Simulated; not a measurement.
# KGeIr: a trial structure relaxed, part 2 of 3

Aim: relax a trial structure of KGeIr and see where it ends.

DFT PBE, scalar-relativistic, plane waves, PAW. The steps go on from the part before.

## 3. Coarse relaxation

input.yaml

```yaml
crystal:
  lattice:
    - [4.94244032, 0.0, 0.0]
    - [0.0, 4.94244032, 0.0]
    - [0.0, 0.0, 17.0]
  atoms:
    - { symbol: K, position: [0.0, 0.0, 0.50741176] }
    - { symbol: Ge, position: [0.5, 0.5, 0.5743667] }
    - { symbol: Ir, position: [0.5, 0.5, 0.4256333] }
  periodic: [true, true, false]
basis:
  ecutwfc: 420
kpoints:
  mp_grid: { grid: [4, 4, 1] }
hamiltonian:
  xc: pbe
scf:
  occupations: { method: gaussian, width: 0.1 }
  lower_state_search: "off"
output:
  forces: true
  stress: true
  eigenvalues: true
relax:
  adjacent_minimum: "off"
  f_tol: 0.04
  max_steps: 70
  cell: { stress_2d_tol: 0.16 }
```

Launch:

```
> dft run input.yaml --threads 1 --pin off --max-ram 2048MiB --backend cpu --events-out ev --progress --plain --runs-dir out
```

The log of the run:

```text
Warning: crystal.periodic: the lattice vector that does not repeat stood 0.000° off the slab's normal, 17.000 Å along it as the deck builds it. The run solves the slab on a vector along the normal, 28.857 Å long, with every atom where it was (on the deck's vector they left 14.47 Å outside them, and the widest stretch free of ions among them is 1.39 Å). A fractional position that the run reports is one of the run's cell, which starts as this one, and not of the deck's: it goes into a deck with that cell's vectors. The slab on that cell runs as it stands in a deck that lists each atom with its symbol and moment, types crystal.periodic and leaves out crystal.checkpoint, crystal.saddle_side, crystal.structure_sha256, crystal.space_group, crystal.setting, crystal.reduce_to_primitive, crystal.supercell, crystal.defects and each atom's wyckoff. Where those keys changed the vectors of the plane, lay the indices of each lattice_plane and lattice_line anew on these rows. Along the normal they count this vector already. An outside_sphere can name other atoms there (type this run's as sites). In the order of the run's atom list the slab is: crystal.lattice: [[4.94244032, 0.0, 0.0], [0.0, 4.94244032, 0.0], [0.0, 0.0, 28.8569356]]; position: [0.0, 0.0, 0.29892293622473204]; position: [0.5, 0.5, 0.33836697130099985]; position: [0.5, 0.5, 0.2507461707056656];
Warning: RAYON_NUM_THREADS=1 ignored (pool sized by the plan → 1); use --threads N
crystal.periodic: the lattice vector that does not repeat stood 0.000° off the slab's normal, 17.000 Å along it as the deck builds it. The run solves the slab on a vector along the normal, 28.857 Å long, with every atom where it was (on the deck's vector they left 14.47 Å outside them, and the widest stretch free of ions among them is 1.39 Å). A fractional position that the run reports is one of the run's cell, which starts as this one, and not of the deck's: it goes into a deck with that cell's vectors. The slab on that cell runs as it stands in a deck that lists each atom with its symbol and moment, types crystal.periodic and leaves out crystal.checkpoint, crystal.saddle_side, crystal.structure_sha256, crystal.space_group, crystal.setting, crystal.reduce_to_primitive, crystal.supercell, crystal.defects and each atom's wyckoff. Where those keys changed the vectors of the plane, lay the indices of each lattice_plane and lattice_line anew on these rows. Along the normal they count this vector already. An outside_sphere can name other atoms there (type this run's as sites). In the order of the run's atom list the slab is: crystal.lattice: [[4.94244032, 0.0, 0.0], [0.0, 4.94244032, 0.0], [0.0, 0.0, 28.8569356]]; position: [0.0, 0.0, 0.29892293622473204]; position: [0.5, 0.5, 0.33836697130099985]; position: [0.5, 0.5, 0.2507461707056656];
Engine: dft, aarch64-unknown-linux-gnu
Pseudopotentials: kind: paw
Pseudopotential: K, paw, valence charge 9, recommended cutoff 420 eV (normal), K.paw
Pseudopotential: Ge, paw, valence charge 14, recommended cutoff 420 eV (normal), Ge.paw
Pseudopotential: Ir, paw, valence charge 17, recommended cutoff 420 eV (normal), Ir.paw
Functional definition: PBE
  parameter kappa = 0.804
  parameter beta = 0.06672455060314922
  exchange = pbe_x(kappa = kappa, mu = beta*pi^2/3)
  correlation = pbe_c(beta = beta)
Crystal: 3 atoms, lattice volume = 704.909 Å³
Basis set: ecut = 420 eV, 13805 PW (Γ), exchange–correlation on 72×72×400 points (8 copies of the dense FFT grid, shifted against one another)
Bands: 24, of which v1, the nominal top of the filled ones, is band 20 counted from 1 (19 counted from 0)
Symmetry: 8 space group operations
Space group: P4mm (ITA 99), of the structure as read, at distance tolerance 8.9e-5 Å
k-points: 6 of 16
Non-local potential: K, projectors of the file, l = 0: 3, l = 1: 2, l = 2: 2
Non-local potential: Ge, projectors of the file, l = 0: 2, l = 1: 2, l = 2: 3, l = 3: 1
Non-local potential: Ir, projectors of the file, l = 0: 3, l = 1: 2, l = 2: 2, l = 3: 1
PAW form: soft (Blöchl's): semilocal exchange-correlation on the pseudo side does not see the compensation charge
PAW one-centre angular grid: K, 110 points (default); XC on 64 Gauss nodes
PAW one-centre angular grid: Ge, 590 points (default); XC on 64 Gauss nodes
PAW one-centre angular grid: Ir, 590 points (default); XC on 64 Gauss nodes
Initial density: superposition of atomic densities (neutral atoms: chi_scale 0, normalization atom), corrected by the library's trained network
Initial wavefunctions: pseudopotential atomic-orbital guess
Functional: x = pbe(κ = 0.804, μ = 0.2195149727645171), c = pbe(β = 0.06672455060314922)
SCF iter   1: F=—  HF=-17763.797938 eV  |F-HF|=—  |Δ(HF+E_count)|=         —  Δρ=1.35e-2  dr2=8.24e0  ethr=1.77e-3  ⟨swp⟩=9.0  Hψ=759  notcnv=0
preconditioner: auto → LDOS  [metal: Δε(μ)=0.061 eV  Ē_g=3.328 eV  σ=0.100 eV  W_gap=0.31  n_scr=58 (ndim 8)  ℏωp=5.2 eV  f_vac=0.785  D(μ)=10.12/eV (n_scr^D=50)  β→1.0]
SCF iter   2: F=—  HF=-17763.535197 eV  |F-HF|=—  |Δ(HF+E_count)|=   2.63e-1  Δρ=5.40e-3  dr2=2.79e-1  ethr=1.77e-3  ⟨swp⟩=3.3  Hψ=273  notcnv=0
SCF iter   3: F=—  HF=-17763.519146 eV  |F-HF|=—  |Δ(HF+E_count)|=   1.61e-2  Δρ=3.37e-3  dr2=2.16e-1  ethr=6.96e-4  ⟨swp⟩=2.7  Hψ=214  notcnv=0
SCF iter   4: F=—  HF=-17763.507303 eV  |F-HF|=—  |Δ(HF+E_count)|=   1.18e-2  Δρ=6.14e-4  dr2=1.03e-2  ethr=5.40e-4  ⟨swp⟩=1.5  Hψ=195  notcnv=0
SCF iter   5: F=—  HF=-17763.507508 eV  |F-HF|=—  |Δ(HF+E_count)|=   2.05e-4  Δρ=2.74e-4  dr2=3.00e-3  ethr=2.59e-5  ⟨swp⟩=2.0  Hψ=205  notcnv=0
SCF iter   6: F=—  HF=-17763.507535 eV  |F-HF|=—  |Δ(HF+E_count)|=   2.75e-5  Δρ=1.14e-4  dr2=3.65e-4  ethr=7.49e-6  ⟨swp⟩=1.2  Hψ=145  notcnv=0
SCF iter   7: F=—  HF=-17763.507576 eV  |F-HF|=—  |Δ(HF+E_count)|=   4.09e-5  Δρ=3.16e-5  dr2=9.87e-6  ethr=9.13e-7  ⟨swp⟩=2.0  Hψ=172  notcnv=0
SCF iter   8: F=—  HF=-17763.507537 eV  |F-HF|=—  |Δ(HF+E_count)|=   3.89e-5  Δρ=1.31e-5  dr2=3.52e-6  ethr=2.47e-8  ⟨swp⟩=2.8  Hψ=226  notcnv=0
SCF iter   9: F=—  HF=-17763.507539 eV  |F-HF|=—  |Δ(HF+E_count)|=   1.96e-6  Δρ=4.38e-6  dr2=2.13e-7  ethr=8.79e-9  ⟨swp⟩=2.0  Hψ=200  notcnv=0
SCF iter  10: F=-17763.507540 eV  HF=-17763.507540 eV  |F-HF|=7.43e-8  |Δ(HF+E_count)|=   1.80e-7  Δρ=1.12e-6  dr2=1.18e-8  ethr=2.50e-10  ⟨swp⟩=9.5  Hψ=674  notcnv=0
SCF 1 converged in 10 iterations: F = -17763.507540 eV  dr2 = 1.18e-8
relax step   1: F+E_penalty+E_count = -17763.50753963 eV  Δ(F+E_penalty+E_count) = +0.000e0 eV  max|allowed force component| = 4.179e0 eV/Å  Δτ_max = 0.0000 Å  P = -0.740 N/m  Ω = 704.909 Å³  fix = [c, alpha, beta]  reactions: c +0.000 N/m  (10 SCF iters, dr2 threshold 1.00e-7 eV, accepted)
Crystal: 3 atoms, lattice volume = 704.041 Å³
Basis set: ecut = 420 eV, 13789 PW (Γ), exchange–correlation on 72×72×400 points (8 copies of the dense FFT grid, shifted against one another)
Initial density: handed on by an earlier stage of this run
Initial wavefunctions: those handed on with the density
iter 1 solved again at ethr=3.07e-3 eV; its pass at ethr=3.10e-3 eV (dr2=1.23e0 eV) is discarded
SCF iter   1: F=—  HF=-17764.713530 eV  |F-HF|=—  |Δ(HF+E_count)|=         —  Δρ=1.17e-2  dr2=1.23e0  ethr=3.07e-3  ⟨swp⟩=1.0  Hψ=858  notcnv=0
preconditioner: auto → Resta (q_TF=auto, 1.692 Å⁻¹)  ε∞=1.7  [insulator: Δε(μ)=0.342 eV  Ē_g=7.594 eV  σ=0.100 eV  W_gap=0.98  n_scr=58 (ndim 8)  ℏωp=6.3 eV  f_vac=0.795  D(μ)=0.17/eV (n_scr^D=0)  ε∞_Penn≈1.7  vacuum switching on, ρ_ref=4.2e-3 e/Å³]
SCF iter   2: F=—  HF=-17764.987630 eV  |F-HF|=—  |Δ(HF+E_count)|=   2.74e-1  Δρ=1.27e-2  dr2=6.94e0  ethr=3.07e-3  ⟨swp⟩=3.3  Hψ=330  notcnv=0  recentre
SCF iter   3: F=—  HF=-17764.590344 eV  |F-HF|=—  |Δ(HF+E_count)|=   3.97e-1  Δρ=8.85e-3  dr2=1.15e0  ethr=3.07e-3  ⟨swp⟩=3.5  Hψ=326  notcnv=0
SCF iter   4: F=—  HF=-17764.486499 eV  |F-HF|=—  |Δ(HF+E_count)|=   1.04e-1  Δρ=2.56e-3  dr2=4.45e-2  ethr=2.87e-3  ⟨swp⟩=2.2  Hψ=218  notcnv=0
SCF iter   5: F=—  HF=-17764.483735 eV  |F-HF|=—  |Δ(HF+E_count)|=   2.76e-3  Δρ=1.43e-3  dr2=4.04e-2  ethr=1.11e-4  ⟨swp⟩=2.3  Hψ=221  notcnv=0
SCF iter   6: F=—  HF=-17764.480822 eV  |F-HF|=—  |Δ(HF+E_count)|=   2.91e-3  Δρ=5.55e-4  dr2=5.83e-3  ethr=1.01e-4  ⟨swp⟩=1.0  Hψ=144  notcnv=0
SCF iter   7: F=—  HF=-17764.480453 eV  |F-HF|=—  |Δ(HF+E_count)|=   3.69e-4  Δρ=2.06e-4  dr2=8.48e-4  ethr=1.46e-5  ⟨swp⟩=1.7  Hψ=156  notcnv=0
SCF iter   8: F=—  HF=-17764.480425 eV  |F-HF|=—  |Δ(HF+E_count)|=   2.84e-5  Δρ=1.14e-4  dr2=2.34e-4  ethr=2.12e-6  ⟨swp⟩=2.2  Hψ=186  notcnv=0
SCF iter   9: F=—  HF=-17764.480409 eV  |F-HF|=—  |Δ(HF+E_count)|=   1.52e-5  Δρ=3.23e-5  dr2=1.13e-5  ethr=5.85e-7  ⟨swp⟩=1.5  Hψ=152  notcnv=0
SCF iter  10: F=-17764.480409 eV  HF=-17764.480410 eV  |F-HF|=1.21e-7  |Δ(HF+E_count)|=   4.17e-8  Δρ=5.49e-6  dr2=1.41e-7  ethr=7.50e-10  ⟨swp⟩=8.2  Hψ=825  notcnv=0
SCF 2 converged in 10 iterations: F = -17764.480409 eV  dr2 = 1.41e-7
relax step   2: F+E_penalty+E_count = -17764.48040939 eV  Δ(F+E_penalty+E_count) = -9.729e-1 eV  max|allowed force component| = 7.783e-1 eV/Å  Δτ_max = 0.1949 Å  P = -0.519 N/m  Ω = 704.041 Å³  energy of the carried Pulay correction = +1.026e-5 eV  fix = [c, alpha, beta]  reactions: c -0.000 N/m  (10 SCF iters, dr2 threshold 3.00e-7 eV, accepted)
Crystal: 3 atoms, lattice volume = 698.014 Å³
Basis set: ecut = 420 eV, 13669 PW (Γ), exchange–correlation on 72×72×400 points (8 copies of the dense FFT grid, shifted against one another)
iter 1 solved again at ethr=1.44e-3 eV; its pass at ethr=3.10e-3 eV (dr2=5.75e-1 eV) is discarded
SCF iter   1: F=—  HF=-17764.683975 eV  |F-HF|=—  |Δ(HF+E_count)|=         —  Δρ=7.79e-3  dr2=5.92e-1  ethr=1.44e-3  ⟨swp⟩=1.0  Hψ=873  notcnv=0
preconditioner: auto → LDOS  [insulator: Δε(μ)=0.229 eV  Ē_g=7.588 eV  σ=0.100 eV  W_gap=0.89  n_scr=58 (ndim 8)  ℏωp=6.3 eV  f_vac=0.797  D(μ)=0.75/eV (n_scr^D=4)  ε∞_Penn≈1.7  β→1.0]
SCF iter   2: F=—  HF=-17764.894166 eV  |F-HF|=—  |Δ(HF+E_count)|=   2.10e-1  Δρ=1.01e-2  dr2=3.23e0  ethr=1.44e-3  ⟨swp⟩=3.5  Hψ=372  notcnv=0  recentre
SCF iter   3: F=—  HF=-17764.621621 eV  |F-HF|=—  |Δ(HF+E_count)|=   2.73e-1  Δρ=3.11e-3  dr2=1.15e-1  ethr=1.44e-3  ⟨swp⟩=3.7  Hψ=348  notcnv=0
SCF iter   4: F=—  HF=-17764.610410 eV  |F-HF|=—  |Δ(HF+E_count)|=   1.12e-2  Δρ=2.98e-4  dr2=8.83e-4  ethr=2.86e-4  ⟨swp⟩=1.8  Hψ=185  notcnv=0
SCF iter   5: F=—  HF=-17764.610205 eV  |F-HF|=—  |Δ(HF+E_count)|=   2.05e-4  Δρ=7.67e-5  dr2=3.00e-5  ethr=2.21e-6  ⟨swp⟩=2.8  Hψ=251  notcnv=0
SCF iter   6: F=—  HF=-17764.610226 eV  |F-HF|=—  |Δ(HF+E_count)|=   2.13e-5  Δρ=2.30e-5  dr2=2.99e-6  ethr=7.50e-8  ⟨swp⟩=2.5  Hψ=271  notcnv=0
SCF iter   7: F=—  HF=-17764.610233 eV  |F-HF|=—  |Δ(HF+E_count)|=   6.71e-6  Δρ=8.05e-6  dr2=4.49e-7  ethr=7.50e-10  ⟨swp⟩=11.3  Hψ=789  notcnv=0
SCF iter   8: F=-17764.610234 eV  HF=-17764.610234 eV  |F-HF|=4.30e-9  |Δ(HF+E_count)|=   1.17e-6  Δρ=2.52e-6  dr2=7.15e-8  ethr=7.50e-10  ⟨swp⟩=6.2  Hψ=554  notcnv=0
SCF 3 converged in 8 iterations: F = -17764.610234 eV  dr2 = 7.15e-8
relax step   3: F+E_penalty+E_count = -17764.61023371 eV  Δ(F+E_penalty+E_count) = -1.298e-1 eV  max|allowed force component| = 1.070e0 eV/Å  Δτ_max = 0.1950 Å  P = -0.476 N/m  Ω = 698.014 Å³  energy of the carried Pulay correction = +8.177e-5 eV  fix = [c, alpha, beta]  reactions: c -0.000 N/m  (8 SCF iters, dr2 threshold 3.00e-7 eV, accepted)
[... 13 lines left out ...]
relax step   4: F+E_penalty+E_count = -17764.69238434 eV  Δ(F+E_penalty+E_count) = -8.215e-2 eV  max|allowed force component| = 1.043e0 eV/Å  Δτ_max = 0.1953 Å  P = -0.470 N/m  Ω = 690.339 Å³  energy of the carried Pulay correction = +1.738e-4 eV  fix = [c, alpha, beta]  reactions: c -0.000 N/m  (8 SCF iters, dr2 threshold 3.00e-7 eV, accepted)
[... 13 lines left out ...]
relax step   5: F+E_penalty+E_count = -17764.75253938 eV  Δ(F+E_penalty+E_count) = -6.016e-2 eV  max|allowed force component| = 4.172e-2 eV/Å  Δτ_max = 0.1961 Å  P = -0.337 N/m  Ω = 677.336 Å³  energy of the carried Pulay correction = +3.319e-4 eV  fix = [c, alpha, beta]  reactions: c -0.000 N/m  (8 SCF iters, dr2 threshold 3.00e-7 eV, accepted)
[... 11 lines left out ...]
relax step   6: F+E_penalty+E_count = -17764.75836775 eV  Δ(F+E_penalty+E_count) = -5.828e-3 eV  max|allowed force component| = 4.832e-2 eV/Å  Δτ_max = 0.0297 Å  P = -0.247 N/m  Ω = 667.979 Å³  energy of the carried Pulay correction = +4.476e-4 eV  fix = [c, alpha, beta]  reactions: c -0.000 N/m  (6 SCF iters, dr2 threshold 1.80e-7 eV, accepted)
[... 12 lines left out ...]
relax step   7: F+E_penalty+E_count = -17764.76415324 eV  Δ(F+E_penalty+E_count) = -5.785e-3 eV  max|allowed force component| = 6.026e-2 eV/Å  Δτ_max = 0.0127 Å  P = -0.042 N/m  Ω = 649.458 Å³  energy of the carried Pulay correction = +6.813e-4 eV  fix = [c, alpha, beta]  reactions: c -0.000 N/m  (7 SCF iters, dr2 threshold 1.46e-7 eV, accepted)
[... 11 lines left out ...]
relax step   8: F+E_penalty+E_count = -17764.76481276 eV  Δ(F+E_penalty+E_count) = -6.595e-4 eV  max|allowed force component| = 2.004e-2 eV/Å  Δτ_max = 0.0204 Å  P = -0.020 N/m  Ω = 647.763 Å³  energy of the carried Pulay correction = +7.030e-4 eV  fix = [c, alpha, beta]  reactions: c -0.000 N/m  (6 SCF iters, dr2 threshold 2.27e-7 eV, accepted)
Basis set: ecut = 420 eV, 12593 PW (Γ), exchange–correlation on 64×64×400 points (8 copies of the dense FFT grid, shifted against one another)
Initial wavefunctions: pseudopotential atomic-orbital guess (no wavefunctions were taken with the density)
iter 1 solved again at ethr=3.95e-7 eV; its pass at ethr=3.10e-3 eV (dr2=1.58e-4 eV) is discarded
SCF iter   1: F=—  HF=-17764.763803 eV  |F-HF|=—  |Δ(HF+E_count)|=         —  Δρ=4.11e-5  dr2=1.80e-6  ethr=3.95e-7  ⟨swp⟩=4.7  Hψ=1310  notcnv=0
preconditioner: auto → LDOS  [insulator: Δε(μ)=0.142 eV  Ē_g=7.384 eV  σ=0.100 eV  W_gap=0.68  n_scr=50 (ndim 8)  ℏωp=6.5 eV  f_vac=0.792  D(μ)=1.73/eV (n_scr^D=6)  ε∞_Penn≈1.8  β→1.0]
SCF iter   2: F=—  HF=-17764.763839 eV  |F-HF|=—  |Δ(HF+E_count)|=   3.59e-5  Δρ=1.22e-5  dr2=5.26e-7  ethr=4.49e-9  ⟨swp⟩=3.0  Hψ=302  notcnv=0
SCF iter   3: F=—  HF=-17764.763839 eV  |F-HF|=—  |Δ(HF+E_count)|=   5.35e-7  Δρ=3.83e-6  dr2=6.82e-8  ethr=1.31e-9  ⟨swp⟩=2.3  Hψ=267  notcnv=0
SCF iter   4: F=—  HF=-17764.763839 eV  |F-HF|=—  |Δ(HF+E_count)|=   5.83e-8  Δρ=1.26e-6  dr2=2.17e-8  ethr=1.70e-10  ⟨swp⟩=2.8  Hψ=240  notcnv=0
SCF iter   5: F=—  HF=-17764.763839 eV  |F-HF|=—  |Δ(HF+E_count)|=  2.62e-10  Δρ=3.97e-7  dr2=2.96e-9  ethr=5.42e-11  ⟨swp⟩=2.0  Hψ=235  notcnv=0
SCF iter   6: F=—  HF=-17764.763839 eV  |F-HF|=—  |Δ(HF+E_count)|=   1.82e-9  Δρ=1.05e-7  dr2=2.81e-10  ethr=7.40e-12  ⟨swp⟩=2.0  Hψ=186  notcnv=0
SCF iter   7: F=-17764.763839 eV  HF=-17764.763839 eV  |F-HF|=5.57e-10  |Δ(HF+E_count)|=   1.75e-9  Δρ=3.75e-8  dr2=2.30e-11  ethr=1.00e-12  ⟨swp⟩=7.8  Hψ=634  notcnv=0
SCF 9 converged in 7 iterations: F = -17764.763839 eV  dr2 = 2.30e-11
relax step   9: F+E_penalty+E_count = -17764.76383881 eV  Δ(F+E_penalty+E_count) = +9.739e-4 eV  max|allowed force component| = 2.055e-2 eV/Å  Δτ_max = 0.0000 Å  P = -0.017 N/m  Ω = 647.763 Å³  fix = [c, alpha, beta]  reactions: c -0.000 N/m  stress off target by 1.66e-2 N/m on what of the cell is left free  SCF on the basis re-selected at this cell (its energy is not comparable with the rows above)  (7 SCF iters)
basis re-selected at this cell: Δ(F+E_penalty+E_count) = +9.739e-4 eV, ΔP = +0.003 N/m vs the last step (what re-selecting the basis moved, of the pressure what is left beyond the Pulay correction that the steps carried, after the strain that the cell walked since its last selection, with what the two solves' SCF thresholds leave and, on support functions, any second-order correction that the steps lacked; it is no measure of the basis error at this ecutwfc). The dense FFT grid was sized anew with the basis: this SCF ran on 32×32×200 points, the steps before it on 36×36×200, so part of this shift can come from that change (see relax.cell in the input reference). This SCF's stress stands 1.66e-2 N/m from its target on what of the cell is left free (relax.cell.stress_2d_tol is 1.60e-1 N/m) and its largest allowed force component is 2.05e-2 eV/Å (relax.f_tol is 4.00e-2 eV/Å): within both
SCF converged after 7 iterations
Free energy (F): -17764.763839 eV
Harris-Foulkes:  -17764.763839 eV  (|F-HF|=5.57e-10)
Internal energy: -17764.755194 eV  (E = F + TS)
E sigma→0 (E₀):  -17764.759517 eV
Entropy (-TS):   -0.008645 eV (-2.882 meV/atom)
Fermi energy:    -3.654222 eV
--- Per-component energies (eV) ---
  E_band       = -1027.729396
  E_kinetic    = 985.079477
  E_local      = -44456.952255  (includes V_loc(G=0)·N_el)
  E_nonlocal   = 505.850435
  E_hartree    = 21515.090427
  E_xc         = -474.097974
  E_vxc        = -522.772611  (∫ρ·V_xc dr)
  E_paw        = -12022.795916  (= ΣΔE_a)
  E_vpaw       = -569.115332  (= ΣTr[D̂ρ^β])
  E_aug_tail   = 0.000370  (compensation charges beyond the density's cutoff)
  E_ewald      = 16183.070242
  E_smearing   = -0.008645  (= −TS)
  E_closure    = 0.000000  (closes the sum)
  Σ components = -17764.763839   (vs F -17764.763839, Δ=0.00e0)
--- Forces (eV/Å), atoms counted from 1 ---
  atom   1  K      0.00000000     0.00000000     0.00715412
  atom   2  Ge     0.00000000     0.00000000     0.01338989
  atom   3  Ir     0.00000000     0.00000000    -0.02054857
  max |Σ_I F_I| component: 4.57e-6 eV/Å
--- 2D stress c σ (N/m, compression-positive) ---
       -0.016558       0.000000       0.000000
        0.000000      -0.016558       0.000000
        0.000000       0.000000      -0.000000
  P = ½ c Tr σ = -0.0166 N/m
--- Band table (eV; the first three rows and the last of 6) ---
  k-point 0: bands = ["-94.0789", "-51.6390", "-50.7262", "-50.7262", "-33.5847", "-28.1538", "-28.1528", "-28.0344", "-28.0310", "-28.0310", "-17.2098", "-17.0319", "-17.0319", "-11.8203", "-5.9228", "-5.4168", "-5.3676", "-5.3676", "-4.3919", "-4.1033", "-2.3774", "-1.9625", "-1.9625", "-0.3849"]
  k-point 1: bands = ["-94.0789", "-51.6390", "-50.7263", "-50.7262", "-33.5839", "-28.1539", "-28.1526", "-28.0344", "-28.0311", "-28.0310", "-17.2073", "-17.0600", "-17.0337", "-11.7488", "-5.8249", "-5.5974", "-5.3502", "-5.0637", "-4.2226", "-4.0257", "-2.8468", "-2.0900", "-1.9183", "-0.1373"]
  k-point 2: bands = ["-94.0789", "-51.6390", "-50.7265", "-50.7262", "-33.5830", "-28.1539", "-28.1524", "-28.0343", "-28.0311", "-28.0310", "-17.2048", "-17.0878", "-17.0356", "-11.6745", "-5.8082", "-5.7294", "-5.3320", "-4.6408", "-3.9440", "-3.7897", "-3.5787", "-1.8773", "-1.8030", "-1.1702"]
  k-point 5: bands = ["-94.0789", "-51.6389", "-50.7264", "-50.7264", "-33.5822", "-28.1540", "-28.1521", "-28.0342", "-28.0311", "-28.0311", "-17.2000", "-17.0674", "-17.0674", "-11.5756", "-5.7276", "-5.7276", "-5.6161", "-4.2627", "-4.2560", "-3.7205", "-3.0833", "-3.0833", "-1.1066", "-0.1893"]
--- Relaxed structure (8 steps of the walk, 8 accepted, 1 SCFs on fresh bases) ---
  F+E_penalty+E_count = -17764.76383881 eV   max|allowed force component| = 2.055e-2 eV/Å   (the final SCF, on the basis selected at the relaxed cell)
  cell:  # Å, volume = 647.7629 Å³
    - [4.737867663705663, 4.01084145073864e-34, 8.87447032404062e-128]
    - [4.01084145073864e-34, 4.737867663705663, 0.0]
    - [5.181448880397433e-127, 0.0, 28.8569356]
  atoms:
    - { symbol: K, position: [1.322245942719139e-34, 2.5554614947042584e-162, 0.2760250397437443] }
    - { symbol: Ge, position: [0.5, 0.5, 0.34375394688037353] }
    - { symbol: Ir, position: [0.5, 0.5, 0.2682570916072797] }
```

Run time: 87 s. Hardware: 1 thread of Arm Neoverse V2, shared host; peak memory 0.67 GiB.

The steps of the relaxation:

| step | energy from step 1 (eV/cell) | largest force component (eV/Å) | area (Å²) |
| --- | --- | --- | --- |
| 1 | 0.0000 | 4.1785 | 24.428 |
| 2 | -0.9729 | 0.7783 | 24.398 |
| 3 | -1.1027 | 1.0702 | 24.189 |
| 4 | -1.1848 | 1.0432 | 23.923 |
| 5 | -1.2450 | 0.0417 | 23.472 |
| 6 | -1.2508 | 0.0483 | 23.148 |
| 7 | -1.2566 | 0.0603 | 22.506 |
| 8 | -1.2573 | 0.0200 | 22.447 |
| 9 | -1.2563 | 0.0205 | 22.447 |

Step 1 is the start. The plane-wave basis is chosen anew at step 9, where the geometry repeats and the energy can jump. The program itself set the box along c to 28.9 Å, to cut off the images.

|  | before | after |
| --- | --- | --- |
| a (Å) | 4.942 | 4.738 |
| b (Å) | 4.942 | 4.738 |
| γ (°) | 90.0 | 90.0 |
| area (Å²/atom) | 8.14 | 7.48 |
| thickness between outermost nuclei (Å) | 2.53 | 2.18 |
| shortest distance (Å) | 2.528 | 2.179 |
| layer group | p4mm (No. 55) | p4mm (No. 55) |

[end of part 2 of 3]
